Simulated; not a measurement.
# LaTl: stress in a strained cell, part 2 of 2

Aim: deform LaTl (equal xx and yy strain of +2 %) and compute stress, forces and field gradients with LAPW, PAW and all-electron datasets made for the crystal.

DFT PBEsol; a database cell (COD). «Crystal datasets» are all-electron PAW datasets made for this crystal. The steps go on from the part before.

**5. Datasets made for this crystal**

The input, input.yaml:

```yaml
crystal:
  lattice:
    - [4.01472, 0.0, 0.0]
    - [0.0, 4.01472, 0.0]
    - [0.0, 0.0, 3.936]
  atoms:
    - { symbol: La, position: [0.0, 0.0, 0.0] }
    - { symbol: Tl, position: [0.5, 0.5, 0.5] }
kpoints:
  mp_grid: { grid: [10, 10, 10] }
scf:
  occupations: { method: fermi_dirac, width: 0.05 }
hamiltonian:
  xc: pbesol
  pseudopotentials: { kind: all_electron, datasets: crystal }
output:
  forces: true
  stress: true
  eigenvalues: true
  efg: { contact_densities: true }
```

Command:

```sh
dft run input.yaml --threads 1 --pin off --max-ram 3072MiB --backend cpu --events-out ev --progress --plain --runs-dir out
```

What it wrote:

```text
hamiltonian.pseudopotentials.datasets: crystal makes datasets for this crystal and solves the spheres of its atoms anew in each pass: cutoff 260.0 eV, the density's 1040.0 eV; for an error of 0.50 meV an atom under PBE, 1.0 meV for the cell; an energy difference from a run of another recipe may be off by several times the error for the cell, under r2SCAN by more, where some 0.1 meV an atom stays at smaller errors; La in spheres of 1.376 Å, 11 of its electrons in bands; Tl in spheres of 1.376 Å, 13 of its electrons in bands
La, Tl: output.efg is read without spin–orbit coupling, which moves field gradients at and beside such atoms by some per cent and up to a factor of two; PAW files take it under magnetization.noncollinear and magnetization.spin_orbit
Engine: dft
Pseudopotentials: kind: all_electron
Pseudopotential: La, paw, valence charge 11, recommended cutoff 260 eV (normal), Koelling and Harmon's equation, gaussian nucleus
Pseudopotential: Tl, paw, valence charge 13, recommended cutoff 260 eV (normal), Koelling and Harmon's equation, gaussian nucleus
Functional definition: PBEsol
  exchange = pbesol_x
  correlation = pbesol_c
Crystal: 2 atoms, lattice volume = 63.440 Å³
Basis set: ecut = 260 eV, 611 PW (Γ), exchange–correlation on 48×48×48 points (8 copies of the dense FFT grid, shifted against one another)
Bands: 16, of which v1, the nominal top of the filled ones, is band 12 counted from 1 (11 counted from 0)
Symmetry: 16 space group operations
Space group: P4/mmm (ITA 123), of the structure as read, at distance tolerance 4.0e-5 Å
k-points: 126 of 1000
Non-local potential: La, projectors of the file, l = 0: 2, l = 1: 2, l = 2: 1, l = 3: 2
Non-local potential: Tl, projectors of the file, l = 0: 1, l = 1: 1, l = 2: 2
PAW form: soft (Blöchl's): semilocal exchange-correlation on the pseudo side does not see the compensation charge
PAW one-centre angular grid: La, 590 points (default); XC on its mesh's 1849 points in the sphere
PAW one-centre angular grid: Tl, 590 points (default); XC on its mesh's 1811 points in the sphere
Initial density: superposition of atomic densities (neutral atoms: chi_scale 0, normalization atom)
Initial wavefunctions: pseudopotential atomic-orbital guess
Functional: x = pbesol(κ = 0.804, μ = 0.12345679012345678), c = pbesol(β = 0.046)
iter 1 solved again at ethr=1.92e-3 eV; its pass at ethr=1.00e-1 eV (dr2=4.60e-1 eV) is discarded
SCF iter   1: F=—  HF=-781648.279303 eV  |F-HF|=—  |Δ(HF+E_count)|=         —  Δρ=2.33e-2  dr2=4.97e-1  ethr=1.92e-3  ⟨swp⟩=6.9  Hψ=12691  notcnv=0
preconditioner: auto → Kerker (q_TF=auto, 2.320 Å⁻¹)  [metal: Δε(μ)=0.021 eV  Ē_g=11.030 eV  σ=0.050 eV  W_gap=0.11  n_scr=18 (ndim 8)  ℏωp=21.9 eV  f_vac=0.000  D(μ)=1.58/eV (n_scr^D=6)]
SCF iter   2: F=—  HF=-781648.163053 eV  |F-HF|=—  |Δ(HF+E_count)|=   1.16e-1  Δρ=1.33e-2  dr2=1.69e-1  ethr=1.92e-3  ⟨swp⟩=3.1  Hψ=4201  notcnv=0  defer=15
iter 3 solved again at ethr=2.36e-5 eV; its pass at ethr=7.04e-4 eV (dr2=5.67e-3 eV) is discarded
SCF iter   3: F=—  HF=-781648.094852 eV  |F-HF|=—  |Δ(HF+E_count)|=   6.82e-2  Δρ=2.57e-3  dr2=5.93e-3  ethr=2.36e-5  ⟨swp⟩=3.7  Hψ=10735  notcnv=0  defer=45
SCF iter   4: F=—  HF=-781648.096593 eV  |F-HF|=—  |Δ(HF+E_count)|=   1.74e-3  Δρ=1.55e-3  dr2=1.45e-3  ethr=2.36e-5  ⟨swp⟩=3.4  Hψ=4969  notcnv=0  defer=18
SCF iter   5: F=—  HF=-781648.097969 eV  |F-HF|=—  |Δ(HF+E_count)|=   1.38e-3  Δρ=5.16e-4  dr2=1.26e-4  ethr=6.05e-6  ⟨swp⟩=4.2  Hψ=6359  notcnv=0  defer=11
SCF iter   6: F=—  HF=-781648.097922 eV  |F-HF|=—  |Δ(HF+E_count)|=   4.69e-5  Δρ=1.29e-4  dr2=1.54e-5  ethr=5.24e-7  ⟨swp⟩=4.2  Hψ=5273  notcnv=0  defer=8
SCF iter   7: F=—  HF=-781648.097918 eV  |F-HF|=—  |Δ(HF+E_count)|=   3.59e-6  Δρ=2.65e-5  dr2=5.23e-7  ethr=6.43e-8  ⟨swp⟩=3.8  Hψ=4326  notcnv=0  defer=8
SCF iter   8: F=—  HF=-781648.097919 eV  |F-HF|=—  |Δ(HF+E_count)|=   5.35e-7  Δρ=1.85e-5  dr2=2.36e-7  ethr=2.18e-9  ⟨swp⟩=4.5  Hψ=5929  notcnv=0  defer=3
SCF iter   9: F=-781648.097919 eV  HF=-781648.097919 eV  |F-HF|=4.42e-9  |Δ(HF+E_count)|=   7.65e-8  Δρ=4.23e-6  dr2=1.50e-8  ethr=9.81e-10  ⟨swp⟩=3.9  Hψ=4707  notcnv=0  defer=1
SCF 1 converged in 9 iterations: F = -781648.097919 eV  dr2 = 1.50e-8
  Residual-converged pass: ⟨swp⟩=4.9  Hψ=6680  notcnv=0  max |occ|·‖R‖ = 5.3e-6 eV (tolerance 5.3e-6 eV)  dr2=1.68e-8  dr2_onsite=6.19e-9  max |Δocc| = 1.1e-8
SCF converged after 9 iterations
Free energy (F): -781648.097919 eV
Harris-Foulkes:  -781648.097919 eV  (|F-HF|=4.42e-9)
Internal energy: -781648.085193 eV  (E = F + TS)
E sigma→0 (E₀):  -781648.091556 eV
Entropy (-TS):   -0.012726 eV (-6.363 meV/atom)
Past the cutoff: the bands carry plane waves up to 1.75 times it, of which those up to 1.5 times it add -0.000313 eV an atom, each by itself; the spheres take 0.000378 eV an atom off the energy for waves past 1.75 times it
By the cutoff:   a pressure is off by up to 0.006 GPa (1.2 times the spheres' own share and the shells' term, over an atom's volume, and 0.004 GPa: a bound that held against runs at twice the plane waves)
Past the cutoffs: a stress includes 0.0005 GPa for waves and charges beyond them, in addition to the slope of what the spheres take
In the spheres:  the bands' charges fall short by 2.2e-6 e at most (sound up to 1e-3)
Fermi energy:    15.223191 eV
--- Per-component energies (eV) ---
  The terms above E_closure are by the made datasets' own strengths, without shells solved beside the bands.
--- Forces (eV/Å), atoms counted from 1 ---
  atom   1  La    -0.00000000    -0.00000000     0.00000000
  atom   2  Tl     0.00000000     0.00000000     0.00000000
  max |Σ_I F_I| component: 8.87e-30 eV/Å
--- Stress (GPa, compression-positive) ---
       -2.635242       0.000000       0.000000
        0.000000      -2.635242       0.000000
        0.000000       0.000000      -2.269275
  P = ⅓ Tr σ = -2.5133 GPa (-25.133 kbar)
--- PAW observables at the nuclei: V_zz in 10²¹ V/m², potentials from the cell's mean, atoms counted from 1 ---
  atom   1  La V_zz =    +0.654817   η = 0.0000   by run symmetry: allowed
            electrostatic potential = -9874.949879 V   contact ρ = 2243580.007032 e/Å³
  atom   2  Tl V_zz =    +0.979485   η = 0.0000   by run symmetry: allowed
            electrostatic potential = -17132.558689 V   contact ρ = 15254133.030583 e/Å³
--- Band table (eV; the first three rows and the last of 126) ---
  k-point 0: bands = ["-17.8089", "-1.3011", "-1.3011", "-1.2587", "3.9009", "3.9118", "4.0268", "4.0372", "4.0372", "7.3517", "14.9521", "14.9687", "16.5045", "16.5045", "16.5762"]
  k-point 1: bands = ["-17.8052", "-1.3183", "-1.2981", "-1.2981", "3.9143", "3.9222", "4.0280", "4.0372", "4.0372", "7.4794", "14.9581", "14.9916", "16.4399", "16.4702", "16.4702"]
  k-point 2: bands = ["-17.7955", "-1.4693", "-1.2900", "-1.2900", "3.9210", "3.9779", "4.0312", "4.0375", "4.0375", "7.8394", "14.5733", "15.0551", "16.3254", "16.3315", "16.3315"]
  k-point 125: bands = ["-17.7127", "-1.6930", "-1.6478", "-1.6478", "4.0404", "4.0404", "4.0442", "4.1966", "4.2095", "10.5014", "12.8916", "12.8916", "12.9029", "16.7897", "16.8003"]
```

It took 23 s on 1 thread of Arm Neoverse V1, shared host; peak memory 0.65 GiB.

Result: pressure -2.51 GPa; no gap; Vzz La1 0.65 (η = 0.00), Tl2 0.98 (η = 0.00) (10²¹ V/m²).

**6. Stress and forces compared**

Stress (GPa, compression positive):

```tsv
method	xx	yy	zz	yz	xz	xy
LAPW	-2.64	-2.64	-2.27	0.00	0.00	0.00
PAW	-2.65	-2.65	-2.29	0.00	0.00	0.00
crystal datasets	-2.64	-2.64	-2.27	0.00	0.00	0.00
```

| method | pressure (GPa) | Vzz La1 (10²¹ V/m²) | Vzz Tl2 (10²¹ V/m²) | SCF cycles, all passes |
| --- | --- | --- | --- | --- |
| LAPW | -2.51 | – | – | 10 |
| PAW | -2.53 | 0.66 | 1.00 | 6 |
| crystal datasets | -2.51 | 0.65 | 0.98 | 9 |

**7. What came out**

What follows sums up all 2 parts.

| quantity | value |
| --- | --- |
| pressure | LAPW -2.51, PAW -2.53, crystal datasets -2.51 GPa |
| largest shear or deviatoric stress (LAPW) | 0.24 GPa |

What this shows: The largest part of the stress beyond the pressure is 0.24 GPa in size, in the zz component; the atoms are carried along and not relaxed. No run of the undeformed cell stands beside it, so the pressure holds what the given cell had before the change. PAW: stress within 0.02 GPa of LAPW. Crystal datasets: stress within 0.01 GPa of LAPW. Spin-orbit coupling is left out, though the cell holds Tl; in elements this heavy it can shift bands and gaps by tenths of an eV.
